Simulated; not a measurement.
**NiO₂: a line through an energy map**

Aim: follow the energy of NiO2 (P-3m1, No. 164; 3 atoms in the cell) along one coordinate, engineering shear strain yz, with the other held at engineering shear strain xz = 0 %.

Program: an electronic-structure code. Level of theory: DFT LDA, scalar-relativistic, plane waves, PAW. These are calculated values, not measurements.

3 further runs of the same task are left out: 3 set aside as unsound or not needed.

### Step 1. The structure to begin with

The structure is trigonal, space group P-3m1 (No. 164). Conventional cell: a = 2.763 Å, b = 2.763 Å, c = 4.206 Å, α = 90.00°, β = 90.00°, γ = 120.00°. Ni (site symmetry -3m) has 6 O at 1.84 Å as nearest neighbours. O (site symmetry 3m) has 3 Ni at 1.84 Å as nearest neighbours.

As a file:

```cif
data_structure
_symmetry_space_group_name_H-M 'P-3m1'
_symmetry_Int_Tables_number 164
_cell_length_a 2.7628
_cell_length_b 2.7628
_cell_length_c 4.2061
_cell_angle_alpha 90.000
_cell_angle_beta 90.000
_cell_angle_gamma 120.000
_cell_volume 27.80
loop_
_atom_site_label
_atom_site_type_symbol
_atom_site_symmetry_multiplicity
_atom_site_Wyckoff_symbol
_atom_site_fract_x
_atom_site_fract_y
_atom_site_fract_z
_atom_site_occupancy
Ni1 Ni 1 b 0.00000 0.00000 0.50000 1
O1 O 2 d 0.66667 0.33333 0.71862 1
```

It goes back to an entry of the Materials Project, which need not be the stable form.

It is the result of an earlier relaxation at this level (volume 9.27 Å³/atom; gap on the mesh: 0.77 eV).

### Step 2. What is varied

The energy is mapped over two homogeneous strains (x along [1 0 0], y along [1 2 0], z along [0 0 1] of the conventional cell).

The axes are (1) engineering shear strain xz: 5 values from −22 to 22 %; (2) engineering shear strain yz: 5 values from −22 to 22 %.

Relaxed at each point: the atoms inside the fixed cell. Energies count from the relaxed crystal. Points are written as (first, second).

### Step 3. Grid point (0 %, −22 %)

input.yaml reads:

```yaml
crystal:
  lattice:
    - [2.7627792314, 0.0, 0.0]
    - [-1.3813896157, 2.3926369995, -0.2631900699]
    - [0.0, -0.4626750038, 4.2061363981]
  atoms:
    - { symbol: Ni, position: [0.0, 0.0, 0.5] }
    - { symbol: O, position: [0.6666666667, 0.3333333333, 0.7186230907] }
    - { symbol: O, position: [0.3333333333, 0.6666666667, 0.2813769093] }
basis:
  ecutwfc: 520.0
kpoints:
  mp_grid: { grid: [12, 12, 6] }
hamiltonian:
  xc: lda
  pseudopotentials: { kind: paw }
scf:
  occupations: { method: gaussian, width: 0.05 }
output:
  forces: true
  stress: true
  eigenvalues: true
relax:
  adjacent_minimum: "off"
  f_tol: 0.01
  max_steps: 30
```

Launch:

```bash
> dft run input.yaml --threads 1 --pin off --max-ram 2048MiB --backend cpu --events-out ev --progress --plain --runs-dir out
```

Output (excerpt; [...] marks lines left out):

```text
Warning: output.stress: scf.convergence.dr2_threshold = 1e-7 eV (the SCF's general default) is looser than the 3e-10 eV advised for a printed stress (1e-10 eV for each atom of the cell: 3). What an SCF threshold leaves in a stress goes as its square root, and in the free energy as the [...]
Warning: RAYON_NUM_THREADS=1 ignored (pool sized by the plan → 1); use --threads N
[...]
Pseudopotentials: kind: paw
Pseudopotential: Ni, paw, valence charge 18, recommended cutoff 420 eV (normal), Ni.paw
Pseudopotential: O, paw, valence charge 6, recommended cutoff 420 eV (normal), O.paw
Functional definition: SPW92
[...]
Crystal: 3 atoms, lattice volume = 27.468 Å³
Basis set: ecut = 520 eV, 739 PW (Γ)
Bands: 19, of which v1, the nominal top of the filled ones, is band 15 counted from 1 (14 counted from 0)
Symmetry: 4 space group operations
Space group: C2/m (ITA 12), of the structure as read, at distance tolerance 3.0e-5 Å
k-points: 242 of 864
[...]
SCF iter   1: F=—  HF=-6880.502761 eV  |F-HF|=—  |Δ(HF+E_count)|=         —  Δρ=2.37e-2  dr2=8.35e-2  ethr=1.77e-3  ⟨swp⟩=6.3  Hψ=21372  notcnv=0
[...]
relax step   1: F+E_penalty+E_count = -6880.47374239 eV  Δ(F+E_penalty+E_count) = +0.000e0 eV  max|allowed force component| = 2.704e0 eV/Å  Δτ_max = 0.0000 Å  (7 SCF iters, dr2 threshold 2.50e-6 eV, accepted)
[...]
relax step   4: F+E_penalty+E_count = -6881.03886774 eV  Δ(F+E_penalty+E_count) = -1.500e-3 eV  max|allowed force component| = 2.909e-2 eV/Å  Δτ_max = 0.0108 Å  (5 SCF iters, dr2 threshold 1.02e-6 eV, accepted)
[...]
relax step   5: F+E_penalty+E_count = -6881.03891447 eV  Δ(F+E_penalty+E_count) = -4.673e-5 eV  max|allowed force component| = 1.934e-3 eV/Å  Δτ_max = 0.0016 Å  (5 SCF iters, accepted)
SCF converged after 5 iterations
Free energy (F): -6881.038914 eV
[...]
E sigma→0 (E₀):  -6881.038914 eV
Fermi energy:    9.667020 eV
[...]
--- Forces (eV/Å), atoms counted from 1 ---
  atom   1  Ni    -0.00000000     0.00000000     0.00000000
  atom   2  O      0.00000000     0.00095864    -0.00193414
  atom   3  O     -0.00000000    -0.00095864     0.00193414
[...]
--- Stress (GPa, compression-positive) ---
        1.383102      -0.000000       0.000000
       -0.000000      -2.075435       0.509948
        0.000000       0.509932       2.675934
  P = ⅓ Tr σ = 0.6612 GPa (6.612 kbar)
--- Band table (eV; the first three rows and the last of 242) ---
  k-point 0: bands = ["-94.3703", "-55.2598", "-55.2466", "-54.9308", "-10.8705", "-7.7169", "2.6319", "3.0901", "3.1130", "6.8787", "6.9060", "7.8149", "8.0242", "8.7463", "8.7898", "11.3840", "11.5046", "17.3395", "20.2019"]
[...]
--- Relaxed structure (5 steps of the walk, 5 accepted, 0 SCFs on fresh bases) ---
  F+E_penalty+E_count = -6881.03891447 eV   max|allowed force component| = 1.934e-3 eV/Å
  atoms:
    - { symbol: Ni, position: [-6.938893903907228e-18, -1.3877787807814457e-17, 0.5] }
    - { symbol: O, position: [0.7091131011915157, 0.41822620238303143, 0.7207179725248407] }
    - { symbol: O, position: [0.2908868988084842, 0.5817737976169685, 0.27928202747515923] }
```

Run time: 88 s. Hardware: 1 thread of Arm Neoverse N1, shared host; peak memory 0.42 GiB.

The steps of the relaxation:

```
step  energy from step 1 (eV/cell)  largest force component (eV/Å)
   1                        0.0000                          2.7036
   2                       -0.3051                          1.8924
   3                       -0.5636                          0.1277
   4                       -0.5651                          0.0291
   5                       -0.5652                          0.0019
```

Step 1 is the start.

Energy on the map's scale: 7.0 meV/atom.

### Step 4. The run at (0 %, −11 %)

input.yaml, as its differences from that of step 3:

```diff
@@ -3,4 +3,4 @@
     - [2.7627792314, 0.0, 0.0]
-    - [-1.3813896157, 2.3926369995, -0.2631900699]
-    - [0.0, -0.4626750038, 4.2061363981]
+    - [-1.3813896157, 2.3926369995, -0.131595035]
+    - [0.0, -0.2313375019, 4.2061363981]
   atoms:
```

Launch:

```bash
> dft run input.yaml --threads 1 --pin off --max-ram 2048MiB --backend cpu --events-out ev --progress --plain --runs-dir out
```

Output (excerpt; [...] marks lines left out):

```text
Warning: output.stress: scf.convergence.dr2_threshold = 1e-7 eV (the SCF's general default) is looser than the 3e-10 eV advised for a printed stress (1e-10 eV for each atom of the cell: 3). What an SCF threshold leaves in a stress goes as its square root, and in the free energy as the [...]
Warning: RAYON_NUM_THREADS=1 ignored (pool sized by the plan → 1); use --threads N
[...]
[... 4 set-up lines as earlier in the session ...]
[...]
Crystal: 3 atoms, lattice volume = 27.720 Å³
Basis set: ecut = 520 eV, 743 PW (Γ)
Bands: 19, of which v1, the nominal top of the filled ones, is band 15 counted from 1 (14 counted from 0)
[... 2 set-up lines as earlier in the session ...]
k-points: 242 of 864
[...]
SCF converged after 4 iterations
Free energy (F): -6881.051541 eV
[...]
E sigma→0 (E₀):  -6881.051541 eV
Fermi energy:    9.502254 eV
[...]
--- Forces (eV/Å), atoms counted from 1 ---
  atom   1  Ni     0.00000000     0.00000000     0.00000000
  atom   2  O      0.00000000    -0.00014380    -0.00027418
  atom   3  O      0.00000000     0.00014380     0.00027418
[...]
--- Stress (GPa, compression-positive) ---
        0.941732       0.000000       0.000000
        0.000000      -0.815587       0.698900
        0.000000       0.698923       0.947591
  P = ⅓ Tr σ = 0.3579 GPa (3.579 kbar)
--- Band table (eV; the first three rows and the last of 242) ---
  k-point 0: bands = ["-94.5506", "-55.4293", "-55.4261", "-55.1215", "-11.0199", "-7.9402", "2.5072", "2.9368", "2.9664", "6.7137", "6.7172", "7.6989", "7.8228", "8.4971", "8.5759", "11.2283", "11.3008", "17.1343", "20.0610"]
[...]
--- Relaxed structure (5 steps of the walk, 5 accepted, 0 SCFs on fresh bases) ---
  F+E_penalty+E_count = -6881.05154135 eV   max|allowed force component| = 2.742e-4 eV/Å
  atoms:
    - { symbol: Ni, position: [0.0, 0.0, 0.5] }
    - { symbol: O, position: [0.6875191092408256, 0.375038218481651, 0.7190397870233424] }
    - { symbol: O, position: [0.31248089075917446, 0.624961781518349, 0.28096021297665774] }
```

Run time: 76 s. Hardware: 1 thread of Arm Neoverse N1, shared host; peak memory 0.42 GiB.

Step by step:

```csv
step,E - E(step 1) (eV/cell),largest force component (eV/Å)
1,0.0000,1.4138
2,-0.0780,0.9747
3,-0.1439,0.0781
4,-0.1442,0.0236
5,-0.1443,0.0003
```

Step 1 is the start.

That is 2.8 meV/atom from the zero.

### Step 5. The run at (0 %, 0 %)

input.yaml, as its differences from that of step 4:

```diff
@@ -3,4 +3,4 @@
     - [2.7627792314, 0.0, 0.0]
-    - [-1.3813896157, 2.3926369995, -0.131595035]
-    - [0.0, -0.2313375019, 4.2061363981]
+    - [-1.3813896157, 2.3926369995, 0.0]
+    - [0.0, 0.0, 4.2061363981]
   atoms:
@@ -22,2 +22,6 @@
   eigenvalues: true
+  write_density: true
+  write_potential: true
+  elf: true
+  volumetric_format: npy
 relax:
```

Launch:

```bash
> dft run input.yaml --threads 1 --pin off --max-ram 2048MiB --backend cpu --events-out ev --progress --plain --runs-dir out
```

Output (excerpt; [...] marks lines left out):

```text
Warning: output.stress: scf.convergence.dr2_threshold = 1e-7 eV (the SCF's general default) is looser than the 3e-10 eV advised for a printed stress (1e-10 eV for each atom of the cell: 3). What an SCF threshold leaves in a stress goes as its square root, and in the free energy as the [...]
Warning: RAYON_NUM_THREADS=1 ignored (pool sized by the plan → 1); use --threads N
[...]
[... 4 set-up lines as earlier in the session ...]
[...]
Crystal: 3 atoms, lattice volume = 27.804 Å³
Basis set: ecut = 520 eV, 735 PW (Γ)
Bands: 19, of which v1, the nominal top of the filled ones, is band 15 counted from 1 (14 counted from 0)
Symmetry: 12 space group operations
Space group: P-3m1 (ITA 164), of the structure as read, at distance tolerance 3.0e-5 Å
k-points: 100 of 864
[...]
SCF converged after 3 iterations
Free energy (F): -6881.060060 eV
[...]
E sigma→0 (E₀):  -6881.060060 eV
Fermi energy:    9.458038 eV
[...]
--- Forces (eV/Å), atoms counted from 1 ---
  atom   1  Ni     0.00000000     0.00000000     0.00000000
  atom   2  O      0.00000000     0.00000000    -0.00105091
  atom   3  O      0.00000000    -0.00000000     0.00105091
[...]
--- Stress (GPa, compression-positive) ---
        0.029281       0.000000      -0.000000
        0.000000       0.029281       0.000000
       -0.000000       0.000000       0.002060
  P = ⅓ Tr σ = 0.0202 GPa (0.202 kbar)
--- Band table (eV; the first three rows and the last of 100) ---
  k-point 0: bands = ["-94.6160", "-55.4906", "-55.4906", "-55.1911", "-11.0672", "-8.0199", "2.4722", "2.8998", "2.8998", "6.6522", "6.6522", "7.7157", "7.7157", "8.3986", "8.5060", "11.1908", "11.1908", "17.0755", "19.9782"]
[...]
--- Relaxed structure (2 steps of the walk, 2 accepted, 0 SCFs on fresh bases) ---
  F+E_penalty+E_count = -6881.06005958 eV   max|allowed force component| = 1.051e-3 eV/Å
  atoms:
    - { symbol: Ni, position: [0.0, 0.0, 0.5] }
    - { symbol: O, position: [0.6666666666666667, 0.33333333333333337, 0.7186230907] }
    - { symbol: O, position: [0.33333333333333337, 0.6666666666666667, 0.2813769093] }
```

Run time: 15 s. Hardware: 1 thread of Arm Neoverse N1, shared host; peak memory 0.34 GiB.

Relaxation path:

```csv
step,energy from step 1 (eV/cell),largest force component (eV/Å)
1,0.0000,0.0013
2,0.0000,0.0011
```

Step 1 is the start.

Density in a lattice plane of the grid's cell (edges 2.76 and 4.21 Å, at 0.000 of the third edge), which holds Ni.

Ten even steps from ' ' (0.02 e/Å³) to '@' (60.06 e/Å³):
```
                                
                                
                                
                                
                                
                                
                                
::....                      ....
**++::..                  ..::++
@@##--..                  ..--##
**++::..                  ..::++
::....                      ....
                                
                                
                                
                                
                                
                                
                                
                                
```
Columns run along the first of these edges and rows up along the second, over one cell in 16 and 20 even steps from the bottom left corner. Atoms in the plane (fractional): Ni at (0.00, 0.50).

ELF in the same plane.

Ten even steps from '0' (0.01) to '9' (0.73):
```
0000000000000000
0000122343221000
0001245676542100
1111357888753111
1111357898753111
3222247888742222
4432235676532234
6543223444322345
8754221222122457
9864321111123468
8754221222122457
6543223444322345
4432235676532234
3222247888742222
1111357898753111
1111357888753111
0001245676542100
0000122343221000
0000000000000000
0000000000000000
```
Columns run along the first of these edges and rows up along the second, over one cell in 16 and 20 even steps from the bottom left corner. Atoms in the plane (fractional): Ni at (0.00, 0.50).

Both are smooth fields of the valence electrons: close to the nuclei they are not physical.

Outside the cores ELF peaks at 0.89 beside O, off the lines to its neighbours, 0.6 Å from O; 0.83 on the O–Ni line, 0.6 Å from O.

On the map this point reads 0.0 meV/atom.

(Continued in part 2 of 2.)
